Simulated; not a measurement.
**Mo5B2P (I4/mcm): which magnetic order lies lowest**

Aim: at the geometry relaxed with parallel moments, start Mo5B2P (I4/mcm) in several magnetic orders and compare their energies.

Computed with an electronic-structure code (DFT r²SCAN, scalar-relativistic, plane waves, PAW, unless a step's input says otherwise).

**Experimental background.**

Mo₅PB₂ is a metallic superconductor with the Cr₅B₃-type structure, also called the T₂ phase. The measurements described here were made on polycrystalline samples containing minor phases; the main phase made up 89 wt% of the material in [1] and about 80% in [2].

Rietveld refinement of powder X-ray data gave a = 5.97303 ± 0.00007 Å and c = 11.076 ± 0.001 Å for a nominally stoichiometric sample whose refined composition was Mo₅P₁.₀₇B₁.₉₃ [1]. A second refinement, at room temperature, gave a = 5.97105 ± 0.00005 Å and c = 11.07008 ± 0.00011 Å [2]. The differences, about 0.002 Å in a and 0.006 Å in c, exceed the fitting uncertainties.

Resistance vanishes at 8.8 ± 0.2 K in [1] and at 9.2 K in [2], where the transition begins at 9.5 K. Zero-field muon spin relaxation at 12 K and 2 K showed no sign of magnetic order or fluctuations [2].

The normal-state electronic heat-capacity coefficient is 3.07 mJ K⁻² per mole of atoms [1], or about 25 mJ K⁻² per mole of formula units, against 22.3 ± 0.2 mJ K⁻² per mole of formula units in [2]. Both include electron–phonon enhancement, so a bare band density of states should give a smaller coefficient.

The Debye temperatures depend on the model used. Low-temperature heat capacity gave 501 K [1], a combined Debye–Einstein fit to heat capacity gave 300 ± 5 K [2], and a Bloch–Grüneisen–Mott fit to resistivity gave 236 ± 5 K [2]. In the combined fit, an Einstein term carries the stiffer vibrations, so its Debye temperature is not equivalent to the low-temperature one.

Sources

[1] "Superconductivity at 9K in Mo5PB2 with evidence for multiple gaps" (2016, arXiv:1603.02892)
[2] "Multigap superconductivity in the Mo$_5$PB$_2$ boron-phosphorus compound" (2020, arXiv:2008.01982)

The runs below aren't set against these values.

## Step 1: Starting point

It takes space group I4/mcm (No. 140, tetragonal). Conventional cell: a = 5.967 Å, b = 5.967 Å, c = 11.107 Å, α = 90.00°, β = 90.00°, γ = 90.00°. P (site symmetry 422) is surrounded by 10 Mo at 2.54 to 2.78 Å. Around B (site symmetry m2m) lie 1 B at 1.99 Å and 8 Mo at 2.32 to 2.39 Å. Mo (site symmetry m) is surrounded by 3 B at 2.32 to 2.39 Å and 2 P at 2.54 Å. Mo (site symmetry 4/m) has 4 B at 2.39 Å and 8 Mo at 2.71 Å and 2 P at 2.78 Å as nearest neighbours.

Coordinates:

```
CELL_PARAMETERS angstrom
-2.98372 2.98372 5.55367
2.98372 -2.98372 5.55367
2.98372 2.98372 -5.55367
ATOMIC_POSITIONS crystal
P 0.25000 0.25000 0.00000
P 0.75000 0.75000 0.00000
B 0.88198 0.38198 0.26395
B 0.38198 0.11802 0.50000
B 0.11802 0.61802 0.73605
B 0.61802 0.88198 0.50000
Mo 0.80669 0.30669 0.83361
Mo 0.30669 0.47309 0.50000
Mo 0.47309 0.97309 0.16639
Mo 0.97309 0.80669 0.50000
Mo 0.69331 0.52691 0.50000
Mo 0.19331 0.69331 0.16639
Mo 0.02691 0.19331 0.50000
Mo 0.52691 0.02691 0.83361
Mo 0.00000 0.00000 0.00000
Mo 0.50000 0.50000 0.00000
```

This cell comes from an earlier session at r²SCAN: 12.360 Å³/atom at 0.00 GPa, on a 8×8×8 mesh.

## Step 2: Ferrimagnetic, in the cell as typed

The input, input.yaml:

```yaml
crystal:
  lattice:
    - [-2.9837182443, 2.9837182443, 5.5536718351]
    - [2.9837182443, -2.9837182443, 5.5536718351]
    - [2.9837182443, 2.9837182443, -5.5536718351]
  atoms:
    - { symbol: P, position: [0.25, 0.25, 0.0] }
    - { symbol: P, position: [0.75, 0.75, 0.0] }
    - { symbol: B, position: [0.8819758829, 0.3819758829, 0.2639517658] }
    - { symbol: B, position: [0.3819758829, 0.1180241171, 0.5] }
    - { symbol: B, position: [0.1180241171, 0.6180241171, 0.7360482342] }
    - { symbol: B, position: [0.6180241171, 0.8819758829, 0.5] }
    - { symbol: Mo, position: [0.8066923893, 0.3066923893, 0.8336056143], spin: 1.0 }
    - { symbol: Mo, position: [0.3066923893, 0.473086775, 0.5], spin: 1.0 }
    - { symbol: Mo, position: [0.473086775, 0.973086775, 0.1663943857], spin: -1.0 }
    - { symbol: Mo, position: [0.973086775, 0.8066923893, 0.5], spin: -1.0 }
    - { symbol: Mo, position: [0.6933076107, 0.526913225, 0.5], spin: -1.0 }
    - { symbol: Mo, position: [0.1933076107, 0.6933076107, 0.1663943857], spin: -1.0 }
    - { symbol: Mo, position: [0.026913225, 0.1933076107, 0.5], spin: 1.0 }
    - { symbol: Mo, position: [0.526913225, 0.026913225, 0.8336056143], spin: 1.0 }
    - { symbol: Mo, position: [0.0, 0.0, 0.0], spin: -1.0 }
    - { symbol: Mo, position: [0.5, 0.5, 0.0], spin: -1.0 }
basis:
  ecutwfc: 500
  ecutrho_ratio: 4
kpoints:
  mp_grid: { grid: [8, 8, 8] }
hamiltonian:
  xc: r2scan
scf:
  occupations: { method: gaussian, width: 0.05 }
  lower_state_search: "off"
output:
  forces: true
  stress: true
  eigenvalues: true
  populations: true
magnetization:
  spin_polarized: true
```

Started as:

```sh
dft run input.yaml --threads 4 --pin off --max-ram 10240MiB --backend cpu --events-out ev --progress --plain --runs-dir out
```

Log (excerpt; [...] marks lines left out):

```text
Warning: RAYON_NUM_THREADS=4 ignored (pool sized by the plan → 4); use --threads N
[...]
Pseudopotentials: kind: paw
Pseudopotential: P, paw, valence charge 5, recommended cutoff 500 eV (meta_gga), P.paw
Pseudopotential: B, paw, valence charge 3, recommended cutoff 500 eV (meta_gga), B.paw
Pseudopotential: Mo, paw, valence charge 14, recommended cutoff 500 eV (meta_gga), Mo.paw
Functional definition: r2SCAN
[...]
Crystal: 16 atoms, lattice volume = 197.768 Å³
Basis set: ecut = 500 eV, 4997 PW (Γ), exchange–correlation on 216×216×216 points (64 copies of the dense FFT grid, shifted against one another)
Bands: 104, of which v1, the nominal top of the filled ones, is band 81 counted from 1 (80 counted from 0)
Symmetry: 4 space group operations
Space group: Ima2 (ITA 46), of the structure as read, at distance tolerance 5.8e-5 Å
Magnetic group: BNS 46.241 (UNI 339), of the structure as read, at distance tolerance 5.8e-5 Å
k-points: 95 of 512 (time reversal used)
[...]
Starting moments: Σ|m| = 10 μB on 10 of 16 sites
[...]
SCF iter   1: F=-51796.667160 eV  HF=-51838.890488 eV  |F-HF|=4.22e1  |Δ(HF+E_count)|=         —  Δρ=7.50e-2 (↑6.86e-2 ↓7.50e-2)  dr2=5.28e1  dr2_τ=8.66e-1  dr2_m=2.34e0  M=-0.640 μB ∫|m|=3.660 μB  β_m=0.30  ethr=3.10e-3  ⟨swp⟩=6.0  Hψ=72995  notcnv=0  defer=182
[...]
spin=Collinear: Kerker preconditioning applied to the charge; magnetization (m = ρ↑ − ρ↓) channel mixes plain (no charge-response kernel on spin).
[...]
WARN: the starting moments were not kept: the SCF closed with an absolute magnetisation of 2.0e-4 μB, where they sum to 10 μB in size (10 sites). That is at most 0.1 of that sum. Measured as dr2_m measures the in/out step, that magnetisation stands 1.3e-9 eV from none, at or under the [...]
SCF converged after 18 iterations
Magnetization: -0.0000 μB (81.0000 up, 81.0000 down)
Absolute magnetization: 0.0002 μB (∫|ρ↑−ρ↓|, with the PAW one-centre terms)
Spin contamination: 0.0000 ħ² per cell (⟨S²⟩ above its minimum at these occupations)
[...]
Free energy (F): -51827.584758 eV
[...]
E sigma→0 (E₀):  -51827.579092 eV
Entropy (-TS):   -0.011330 eV (-0.708 meV/atom)
Fermi energy:    20.331241 eV
[...]
--- Forces (eV/Å), atoms counted from 1 ---
  atom   1  P     -0.00000000     0.00000004     0.00000000
  atom   2  P      0.00000000     0.00000004    -0.00000000
  atom   3  B      0.00356674     0.00356582     0.00000000
  atom   4  B     -0.00356674     0.00356582    -0.00000000
  atom   5  B     -0.00356908    -0.00356541     0.00000000
  atom   6  B      0.00356908    -0.00356541     0.00000000
  atom   7  Mo     0.00000642     0.00000535     0.00037195
  atom   8  Mo    -0.00000642     0.00000535     0.00037195
[...]
--- Stress (GPa, compression-positive) ---
       -0.002752      -0.000000      -0.000000
       -0.000000      -0.002744       0.000000
       -0.000000       0.000000       0.009996
  P = ⅓ Tr σ = 0.0015 GPa (0.015 kbar)
--- Band table (eV; the first three rows and the last of 190) ---
[...]
--- Löwdin populations: 16 sites ---
  site symbol       q [e]    m [muB]
     0      P      4.8270     0.0000
     1      P      4.8270     0.0000
     2      B      3.6001    -0.0000
     3      B      3.6001    -0.0000
     4      B      3.6001    -0.0000
     5      B      3.6001    -0.0000
     6     Mo     13.7289     0.0000
     7     Mo     13.7289     0.0000
     8     Mo     13.7289    -0.0000
     9     Mo     13.7289    -0.0000
    10     Mo     13.7289    -0.0000
    11     Mo     13.7289    -0.0000
    12     Mo     13.7289     0.0000
    13     Mo     13.7289     0.0000
    14     Mo     13.5869    -0.0000
    15     Mo     13.5869    -0.0000
  spilling = 0.005806 (of n_electrons = 162.000000)
```

Run time: 8.3 min. Hardware: 4 threads of Intel Xeon at 2.70GHz, shared host; peak memory 3.8 GiB.

In short: volume 12.360 Å³/atom, pressure 0.00 GPa, a metal on this mesh, no moment left.

In this order, neighbours among magnetic atoms: 1.6 of 4.8 parallel, 3.2 of 5.6 parallel (shell by shell, nearest first).

## Step 3: Ferrimagnetic, in the cell as typed

input.yaml: that of step 2 with these lines changed.

```diff
@@ -14,6 +14,6 @@
     - { symbol: Mo, position: [0.3066923893, 0.473086775, 0.5], spin: 1.0 }
-    - { symbol: Mo, position: [0.473086775, 0.973086775, 0.1663943857], spin: -1.0 }
+    - { symbol: Mo, position: [0.473086775, 0.973086775, 0.1663943857], spin: 1.0 }
     - { symbol: Mo, position: [0.973086775, 0.8066923893, 0.5], spin: -1.0 }
     - { symbol: Mo, position: [0.6933076107, 0.526913225, 0.5], spin: -1.0 }
-    - { symbol: Mo, position: [0.1933076107, 0.6933076107, 0.1663943857], spin: -1.0 }
+    - { symbol: Mo, position: [0.1933076107, 0.6933076107, 0.1663943857], spin: 1.0 }
     - { symbol: Mo, position: [0.026913225, 0.1933076107, 0.5], spin: 1.0 }
```

Started as:

```sh
dft run input.yaml --threads 4 --pin off --max-ram 10240MiB --backend cpu --events-out ev --progress --plain --runs-dir out
```

Log (excerpt; [...] marks lines left out):

```text
Warning: RAYON_NUM_THREADS=4 ignored (pool sized by the plan → 4); use --threads N
[...]
[... 5 set-up lines as earlier in the session ...]
[...]
Crystal: 16 atoms, lattice volume = 197.768 Å³
Basis set: ecut = 500 eV, 4997 PW (Γ), exchange–correlation on 216×216×216 points (64 copies of the dense FFT grid, shifted against one another)
Bands: 104, of which v1, the nominal top of the filled ones, is band 81 counted from 1 (80 counted from 0)
[... 1 set-up line as earlier in the session ...]
Space group: Fmm2 (ITA 42), of the structure as read, at distance tolerance 5.8e-5 Å
Magnetic group: BNS 42.219 (UNI 317), of the structure as read, at distance tolerance 5.8e-5 Å
k-points: 95 of 512 (time reversal used)
[...]
Starting moments: Σ|m| = 10 μB on 10 of 16 sites
[...]
WARN: the starting moments were not kept: the SCF closed with an absolute magnetisation of 4.2e-4 μB, where they sum to 10 μB in size (10 sites). That is at most 0.1 of that sum. Measured as dr2_m measures the in/out step, that magnetisation stands 6.1e-9 eV from none, at or under the [...]
  atom   5  B     -0.00356704    -0.00356710     0.00000000
  atom   6  B      0.00356679    -0.00356679     0.00000000
  atom   7  Mo     0.00000531     0.00000514     0.00036750
  atom   8  Mo    -0.00000657     0.00000657     0.00037014
[...]
--- Stress (GPa, compression-positive) ---
       -0.002744       0.000001      -0.000000
        0.000001      -0.002744       0.000000
       -0.000000       0.000000       0.009984
  P = ⅓ Tr σ = 0.0015 GPa (0.015 kbar)
--- Band table (eV; the first three rows and the last of 190) ---
[...]
--- Löwdin populations: 16 sites ---
  site symbol       q [e]    m [muB]
     0      P      4.8270    -0.0000
     1      P      4.8270    -0.0000
     2      B      3.6001    -0.0000
     3      B      3.6001    -0.0000
     4      B      3.6001    -0.0000
     5      B      3.6001    -0.0000
     6     Mo     13.7289     0.0000
     7     Mo     13.7289     0.0000
     8     Mo     13.7289     0.0000
     9     Mo     13.7289    -0.0000
    10     Mo     13.7289    -0.0000
    11     Mo     13.7289     0.0000
    12     Mo     13.7289     0.0000
    13     Mo     13.7289     0.0000
    14     Mo     13.5869    -0.0001
    15     Mo     13.5869    -0.0001
  spilling = 0.005806 (of n_electrons = 162.000000)
```

Wall time 6.6 min (4 threads of Intel Xeon at 2.70GHz, shared host); peak memory 3.8 GiB.

In short: volume 12.360 Å³/atom, pressure 0.00 GPa, no gap, no moment left.

In this order, neighbours among magnetic atoms: 1.6 of 4.8 parallel, 3.2 of 5.6 parallel (shell by shell, nearest first).

## Step 4: No spin polarisation

The input, input.yaml:

```yaml
crystal:
  lattice:
    - [-2.9837182443, 2.9837182443, 5.5536718351]
    - [2.9837182443, -2.9837182443, 5.5536718351]
    - [2.9837182443, 2.9837182443, -5.5536718351]
  atoms:
    - { symbol: P, position: [0.25, 0.25, 0.0] }
    - { symbol: P, position: [0.75, 0.75, 0.0] }
    - { symbol: B, position: [0.8819758829, 0.3819758829, 0.2639517658] }
    - { symbol: B, position: [0.3819758829, 0.1180241171, 0.5] }
    - { symbol: B, position: [0.1180241171, 0.6180241171, 0.7360482342] }
    - { symbol: B, position: [0.6180241171, 0.8819758829, 0.5] }
    - { symbol: Mo, position: [0.8066923893, 0.3066923893, 0.8336056143] }
    - { symbol: Mo, position: [0.3066923893, 0.473086775, 0.5] }
    - { symbol: Mo, position: [0.473086775, 0.973086775, 0.1663943857] }
    - { symbol: Mo, position: [0.973086775, 0.8066923893, 0.5] }
    - { symbol: Mo, position: [0.6933076107, 0.526913225, 0.5] }
    - { symbol: Mo, position: [0.1933076107, 0.6933076107, 0.1663943857] }
    - { symbol: Mo, position: [0.026913225, 0.1933076107, 0.5] }
    - { symbol: Mo, position: [0.526913225, 0.026913225, 0.8336056143] }
    - { symbol: Mo, position: [0.0, 0.0, 0.0] }
    - { symbol: Mo, position: [0.5, 0.5, 0.0] }
basis:
  ecutwfc: 500
  ecutrho_ratio: 4
kpoints:
  mp_grid: { grid: [8, 8, 8] }
hamiltonian:
  xc: r2scan
scf:
  occupations: { method: gaussian, width: 0.05 }
output:
  forces: true
  stress: true
  eigenvalues: true
```

Started as:

```sh
dft run input.yaml --threads 4 --pin off --max-ram 10240MiB --backend cpu --events-out ev --progress --plain --runs-dir out
```

Log (excerpt; [...] marks lines left out):

```text
Warning: RAYON_NUM_THREADS=4 ignored (pool sized by the plan → 4); use --threads N
[...]
[... 5 set-up lines as earlier in the session ...]
[...]
Crystal: 16 atoms, lattice volume = 197.768 Å³
Basis set: ecut = 500 eV, 4997 PW (Γ), exchange–correlation on 216×216×216 points (64 copies of the dense FFT grid, shifted against one another)
Bands: 98, of which v1, the nominal top of the filled ones, is band 81 counted from 1 (80 counted from 0)
Symmetry: 16 space group operations
Space group: I4/mcm (ITA 140), of the structure as read, at distance tolerance 5.8e-5 Å
k-points: 59 of 512
[...]
SCF converged after 8 iterations
Free energy (F): -51827.584758 eV
[...]
E sigma→0 (E₀):  -51827.579092 eV
Entropy (-TS):   -0.011331 eV (-0.708 meV/atom)
Fermi energy:    20.331241 eV
[...]
--- Forces (eV/Å), atoms counted from 1 ---
  atom   1  P     -0.00000000     0.00000000     0.00000000
  atom   2  P      0.00000000     0.00000000    -0.00000000
  atom   3  B      0.00357353     0.00357353    -0.00000000
  atom   4  B     -0.00357353     0.00357353    -0.00000000
  atom   5  B     -0.00357353    -0.00357353     0.00000000
  atom   6  B      0.00357353    -0.00357353     0.00000000
  atom   7  Mo    -0.00000024    -0.00000024     0.00038400
  atom   8  Mo     0.00000024    -0.00000024     0.00038400
[...]
--- Stress (GPa, compression-positive) ---
       -0.002764      -0.000000      -0.000000
       -0.000000      -0.002764       0.000000
       -0.000000       0.000000       0.009993
  P = ⅓ Tr σ = 0.0015 GPa (0.015 kbar)
--- Band table (eV; the first three rows and the last of 59) ---
[...]
```

Run time: 31 s. Hardware: 4 threads of Intel Xeon at 2.70GHz, shared host; peak memory 2.1 GiB.

Read off: volume 12.360 Å³/atom, pressure 0.00 GPa, a metal on this mesh.

## Step 5: The orders side by side

Orders of one name are numbered as they were run above.

```csv
order,above the lowest (meV/atom),largest moment (μB),pressure (GPa),gap on the mesh (eV),order kept
ferromagnetic,0.0,0.00,0.0,0.00,no
"ferrimagnetic, in the cell as typed (1)",0.0,0.00,0.0,0.00,no
"ferrimagnetic, in the cell as typed (2)",0.0,0.00,0.0,0.00,no
no spin polarisation,0.0,0.00,0.0,0.00,yes
```

The first row is the run of the earlier session that started with parallel moments (-3239.2237 eV/atom).

The work goes on in this order: no spin polarisation, the lowest.

## Step 6: Seeking zero pressure in the chosen order

input.yaml: that of step 4 with these lines changed.

```diff
@@ -35 +35,5 @@
   eigenvalues: true
+relax:
+  f_tol: 0.01
+  max_steps: 30
+  cell: { stress_tol: 0.05 }
```

Started as:

```sh
dft run input.yaml --threads 4 --pin off --max-ram 10240MiB --backend cpu --events-out ev --progress --plain --runs-dir out
```

Log (excerpt; [...] marks lines left out):

```text
Warning: RAYON_NUM_THREADS=4 ignored (pool sized by the plan → 4); use --threads N
[...]
[... 5 set-up lines as earlier in the session ...]
[...]
Crystal: 16 atoms, lattice volume = 197.768 Å³
Basis set: ecut = 500 eV, 4997 PW (Γ), exchange–correlation on 216×216×216 points (64 copies of the dense FFT grid, shifted against one another)
Bands: 98, of which v1, the nominal top of the filled ones, is band 81 counted from 1 (80 counted from 0)
[... 2 set-up lines as earlier in the session ...]
k-points: 59 of 512
[...]
    - { symbol: B, position: [0.8819758828999998, 0.3819758829, 0.26395176579999996] }
    - { symbol: B, position: [0.3819758829, 0.11802411709999998, 0.5] }
    - { symbol: B, position: [0.11802411710000003, 0.6180241171, 0.7360482341999999] }
    - { symbol: B, position: [0.6180241170999999, 0.8819758828999998, 0.49999999999999994] }
    - { symbol: Mo, position: [0.8066923892999998, 0.3066923892999999, 0.8336056142999998] }
    - { symbol: Mo, position: [0.30669238929999987, 0.473086775, 0.5] }
    - { symbol: Mo, position: [0.47308677500000007, 0.973086775, 0.1663943857] }
    - { symbol: Mo, position: [0.9730867749999998, 0.8066923892999999, 0.49999999999999994] }
    - { symbol: Mo, position: [0.6933076107, 0.526913225, 0.4999999999999999] }
    - { symbol: Mo, position: [0.1933076107, 0.6933076106999999, 0.16639438569999995] }
    - { symbol: Mo, position: [0.026913224999999985, 0.19330761069999994, 0.4999999999999999] }
    - { symbol: Mo, position: [0.5269132249999998, 0.02691322499999993, 0.8336056142999998] }
    - { symbol: Mo, position: [0.0, 0.0, 0.0] }
    - { symbol: Mo, position: [0.5, 0.5, 0.0] }
```

Wall time 72 s (4 threads of Intel Xeon at 2.70GHz, shared host); peak memory 2.1 GiB.

Relaxation path:

```csv
step,energy from step 1 (meV/atom),largest force component (eV/Å),pressure (GPa),volume (Å³/atom)
1,0.0,0.004,0.00,12.360
2,0.0,0.004,0.00,12.360
```

Step 1 is the start. Step 2 repeats the geometry before it on a plane-wave basis chosen anew for the final cell, which leaves the energy as it was. The run keeps the 16 symmetry operations that it found, so it can't reach a distortion that breaks them.

This gives: volume 12.360 Å³/atom, pressure 0.00 GPa, a metal on this mesh.

## Step 7: Outcome

| quantity | value |
| --- | --- |
| orders tried | 4 |
| lowest | no spin polarisation |
| largest moment there | 0.00 μB |
| volume in the chosen order | 12.36 Å³/atom at 0.00 GPa |

Of the orders that kept their pattern, the lowest is: no spin polarisation. Where the order wasn't kept, moments died or turned during the run, so that row belongs to another state than the one started. Only these orders were tried, at zero temperature; the one found in experiment may not be among them. A run loses the moments it was seeded with; other starts can end magnetic.
